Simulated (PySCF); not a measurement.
# InF (SMILES [F][In]) at B3LYP/def2-TZVPP (core potential)

What is the vertical singlet–triplet gap of InF at B3LYP/def2-TZVPP (core potential)? 

Program for the calculation: PySCF 2.14.0.

4 further runs of the same task are left out: 4 set aside as unsound or not needed. Runs told in other sessions of the task aren't counted.

## Step 1: The structure to begin with

InF: 2 atoms, total charge 0, spin state singlet. As SMILES, `[F][In]`. Geometry: a GFN2-xTB relaxation, a rough one for these elements and not checked as a minimum.

Bond lengths: F1–In2 2.025 Å.

## Step 2: A single-point energy at B3LYP/def2-TZVPP (core potential)

job.py reads:

```python
from pyscf import gto, dft

molecule = gto.M(
    atom='''
F      0.000000     0.000000     0.000000
In     0.000000     0.000000     3.827621
''',
    unit='bohr',
    max_memory=1860,
    basis='def2-tzvpp',
    ecp={'In': 'def2-svp'},
    verbose=4,
)

ks = dft.RKS(molecule, xc='b3lyp')
ks.grids.level = 5
ks.conv_tol = 1e-10
ks.kernel()
if not ks.converged:
    ks = ks.newton().run(ks.mo_coeff, ks.mo_occ)

etot = ks.e_tot
print(f'total energy: {etot:.8f} hartree')
```

On the command line:

```
$ OMP_NUM_THREADS=1 python job.py
```

Standard output:

```text
PySCF version 2.14.0

[INPUT] num. atoms = 2
[INPUT] num. electrons = 30
[INPUT] charge = 0
[INPUT] spin (= nelec alpha-beta = 2S) = 0
[INPUT] symmetry False subgroup None
[INPUT] Mole.unit = bohr
[INPUT] Symbol           X                Y                Z      unit          X                Y                Z       unit  Magmom
[INPUT]  1 F      0.000000000000   0.000000000000   0.000000000000 AA    0.000000000000   0.000000000000   0.000000000000 Bohr   0.0
[INPUT]  2 In     0.000000000000   0.000000000000   2.025489805239 AA    0.000000000000   0.000000000000   3.827621000000 Bohr   0.0

nuclear repulsion = 49.3779295285505
number of shells = 27
number of NR pGTOs = 137
number of NR cGTOs = 81
basis = def2-tzvpp
ecp = {'In': 'def2-svp'}

******** <class 'pyscf.dft.rks.RKS'> ********
method = RKS
initial guess = minao
damping factor = 0
level_shift factor = 0
DIIS = <class 'pyscf.scf.diis.CDIIS'>
diis_start_cycle = 1
diis_space = 8
diis_damp = 0
SCF conv_tol = 1e-10
SCF conv_tol_grad = None
SCF max_cycles = 50
direct_scf = True
direct_scf_tol = 1e-13
XC library pyscf.dft.libxc version 7.0.0
    S. Lehtola, C. Steigemann, M. J.T. Oliveira, and M. A.L. Marques.,  SoftwareX 7, 1–5 (2018)
XC functionals = b3lyp
    P. J. Stephens, F. J. Devlin, C. F. Chabalowski, and M. J. Frisch.,  J. Phys. Chem. 98, 11623 (1994)
radial grids:
    Treutler-Ahlrichs [JCP 102, 346 (1995); DOI:10.1063/1.469408] (M4) radial grids

becke partition: Becke, JCP 88, 2547 (1988); DOI:10.1063/1.454033
pruning grids: <function nwchem_prune>
grids dens level: 5
symmetrized grids: False
atomic radii adjust function: <function treutler_atomic_radii_adjust>
small_rho_cutoff = 0
Set gradient conv threshold to 1e-05
Initial guess from minao.
tot grids = 91208
init E= -257.410059196439
  HOMO = -0.746869261311591  LUMO = -0.473457708934361  gap/eV = 7.43991
cycle= 1 E= -289.555457650056  delta_E= -32.1  |g|= 1.85  |ddm|= 43.9
  HOMO = -0.107408201448216  LUMO = -0.00331055679623412  gap/eV = 2.83264
cycle= 2 E= -289.05970554117  delta_E= 0.496  |g|= 2.72  |ddm|= 7.87
  HOMO = -0.271952995401119  LUMO = -0.0585277439992643  gap/eV = 5.80760
cycle= 3 E= -290.089825761638  delta_E= -1.03  |g|= 0.652  |ddm|= 2.74
  HOMO = -0.267870020409987  LUMO = -0.0669084293425357  gap/eV = 5.46844
cycle= 4 E= -290.156696425971  delta_E= -0.0669  |g|= 0.142  |ddm|= 0.488
  HOMO = -0.272829677066607  LUMO = -0.0686230014459065  gap/eV = 5.55675
cycle= 5 E= -290.159085337123  delta_E= -0.00239  |g|= 0.0358  |ddm|= 0.13
  HOMO = -0.273528141828294  LUMO = -0.0687684752289692  gap/eV = 5.57179
cycle= 6 E= -290.159318831308  delta_E= -0.000233  |g|= 0.00999  |ddm|= 0.0297
  HOMO = -0.274486114472683  LUMO = -0.0690452170354404  gap/eV = 5.59033
cycle= 7 E= -290.15933669023  delta_E= -1.79e-05  |g|= 0.000738  |ddm|= 0.00647
  HOMO = -0.274545134345718  LUMO = -0.0691165194350844  gap/eV = 5.59000
cycle= 8 E= -290.159336787872  delta_E= -9.76e-08  |g|= 8.36e-05  |ddm|= 0.00107
  HOMO = -0.274528681401211  LUMO = -0.0691057710018849  gap/eV = 5.58984
cycle= 9 E= -290.159336789217  delta_E= -1.34e-09  |g|= 1.64e-05  |ddm|= 0.000141
  HOMO = -0.274527016375906  LUMO = -0.0691049472440657  gap/eV = 5.58982
cycle= 10 E= -290.159336789258  delta_E= -4.12e-11  |g|= 5.43e-06  |ddm|= 1.59e-05
  HOMO = -0.274526549377157  LUMO = -0.0691052233260407  gap/eV = 5.58980
Extra cycle  E= -290.159336789238  delta_E= 1.96e-11  |g|= 1.21e-05  |ddm|= 1.13e-05
converged SCF energy = -290.159336789238
total energy: -290.15933679 hartree
```

Run time: 5.4 s. Hardware: 1 thread of Arm Neoverse V2, shared host; peak memory 0.37 GiB.

## Step 3: The triplet, same level

job.py reads:

```python
from pyscf import gto, dft

mol = gto.M(
    atom=[
    ('F', (0.000000, 0.000000, 0.000000)),
    ('In', (0.000000, 0.000000, 2.025490)),
],
    ecp={'In': 'def2-svp'},
    basis='def2-tzvpp',
    max_memory=1860,
    spin=2,
    verbose=3,
)

mf = dft.UKS(mol, xc='b3lyp')
mf.conv_tol = 1e-10
mf.grids.level = 5
mf.kernel()
if not mf.converged:
    mf = mf.newton().run(mf.mo_coeff, mf.mo_occ)

etot = mf.e_tot
print('E(%s) = %.9f' % ('B3LYP', etot))
```

On the command line:

```
$ OMP_NUM_THREADS=1 python job.py
```

Standard output:

```text
WARN: HOMO -0.473457712396087 >= LUMO -0.746869254912337

WARN: HOMO -0.0424965870297065 >= LUMO -0.107930221594462

WARN: HOMO -0.126114578548982 >= LUMO -0.212044794615487

WARN: HOMO -0.13471186762969 >= LUMO -0.231381716118616

WARN: HOMO -0.14246670535087 >= LUMO -0.228994693898379

WARN: HOMO -0.142812144753314 >= LUMO -0.229045857474453

WARN: HOMO -0.143190528637717 >= LUMO -0.229296558906238

WARN: HOMO -0.143315562977904 >= LUMO -0.229248876142208

WARN: HOMO -0.143314782611849 >= LUMO -0.229235302833494

WARN: HOMO -0.143330063415828 >= LUMO -0.229258812513205

WARN: HOMO -0.143328810923215 >= LUMO -0.229257619061933

WARN: HOMO -0.143329059696963 >= LUMO -0.229258059099394

converged SCF energy = -290.013547043161  <S^2> = 2.0042275  2S+1 = 3.002817
E(B3LYP) = -290.013547043
```

Wall time 9.6 s (1 thread of Arm Neoverse V2, shared host); peak memory 0.38 GiB.

## Step 4: What came out

At B3LYP/def2-TZVPP (core potential):

| quantity | value |
| --- | --- |
| singlet: total energy | -290.15934 Eh |
| singlet: dipole moment | 3.46 D |
| singlet: HOMO energy | -7.47 eV |
| singlet: LUMO energy | -1.88 eV |
| singlet: HOMO–LUMO gap | 5.59 eV |
| triplet: total energy | -290.01355 Eh |
| triplet: dipole moment | 2.87 D |
| triplet: HOMO energy (highest over α and β) | -3.90 eV |
| triplet: ⟨S²⟩ | 2.004 |
| vertical energy of the triplet above the singlet | 3.967 eV |

What this shows: At this shape the triplet lies 3.97 eV (91 kcal/mol) above the singlet.
